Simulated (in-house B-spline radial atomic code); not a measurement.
# Ni²⁺: ionisation energy by several methods

How far do functionals differ on the ionisation energy of Ni²⁺? Each run solves Ni²⁺ and then the next ion ([Ar] 3d7).

The numbers are computed with in-house B-spline radial atomic code version 1 (Dirac-Coulomb, several functionals, exact exchange averaged over the configuration; spherical all-electron atom at the radial basis limit), except any that are marked as measured or tabulated.

**1. Starting point**

```
element       : nickel (Z = 28)
charge        : +2
electrons     : 26
configuration : [Ar] 3d8
nucleus       : Fermi, rms radius 3.776 fm
```

Outer shells as boxes (Hund's rule):

[Ar] 3d8
```
[Ar] core
3d [↑↓][↑↓][↑↓][↑ ][↑ ]
```

The boxes only draw the filling; these runs are spin-restricted and spherical.

**2. BHandHLYP, a global hybrid**

The run's settings:

```ini
Z = 28
electrons = 26.0
configuration = [Ar] 3d8
hamiltonian = dirac
method = bhandhlyp
spin_polarised = False
nucleus = fermi
rms_radius = 3.7757
mass_number = 58
atomic_mass = 57.93534165
speed_of_light = 137.035999084
exact_exchange = averaged over the configuration
```

The run is started by

```bash
$ python run_scf.py task.json out
```

task.json lists these runs, among others, and the program works through them in turn.

**3. CAM-B3LYP, a range-separated hybrid**

Changes to the settings of step 2:

```diff
@@ -4,3 +4,3 @@
 hamiltonian = dirac
-method = bhandhlyp
+method = camb3lyp
 spin_polarised = False
```

**4. LC-ωPBE, a range-separated hybrid**

Changes to the settings of step 3:

```diff
@@ -4,3 +4,3 @@
 hamiltonian = dirac
-method = camb3lyp
+method = lc_wpbe
 spin_polarised = False
```

**5. B3LYP, a global hybrid**

Changes to the settings of step 4:

```diff
@@ -4,3 +4,3 @@
 hamiltonian = dirac
-method = lc_wpbe
+method = b3lyp
 spin_polarised = False
```

**Question.** The tabulated ionisation energy is 35.187 ± 0.019 eV (measured; NIST Atomic Spectra Database). What does each method give, and which comes nearest?

The runs gave:

| method | rung | total energy (hartree) | ΔSCF (eV) | with Breit, QED, recoil (eV) | −ε highest (eV) | corrected ΔSCF less tabulated (eV) |
| --- | --- | --- | --- | --- | --- | --- |
| BHandHLYP | global hybrid | -1519.8109 | 36.534 | 36.543 | 33.585 (3d5/2) | +1.356 |
| B3LYP | global hybrid | -1519.8829 | 37.271 | 37.278 | 30.562 (3d5/2) | +2.091 |
| CAM-B3LYP | range-separated hybrid | -1519.9401 | 37.245 | 37.253 | 32.554 (3d5/2) | +2.066 |
| LC-ωPBE | range-separated hybrid | -1519.6584 | 37.308 | 37.316 | 33.524 (3d5/2) | +2.129 |

**Reading.** The tabulated ionisation energy is 35.187 ± 0.019 eV (measured; NIST Atomic Spectra Database). BHandHLYP comes nearest (+1.356 eV) and LC-ωPBE is farthest (+2.129 eV, 6.1 %). All methods miss on the same side by much the same amount, which points to something that they share. Open shells are averaged (over orientations, and over spins where the run is restricted), while tables refer to the lowest levels.

**Sources of the measured values.**

From NIST Atomic Spectra Database: ionisation energy of Ni²⁺ 35.187 ± 0.019 eV.

Cost: 4 timed runs behind this took 1.9 to 5 s of wall time each, on one thread (processor not recorded).
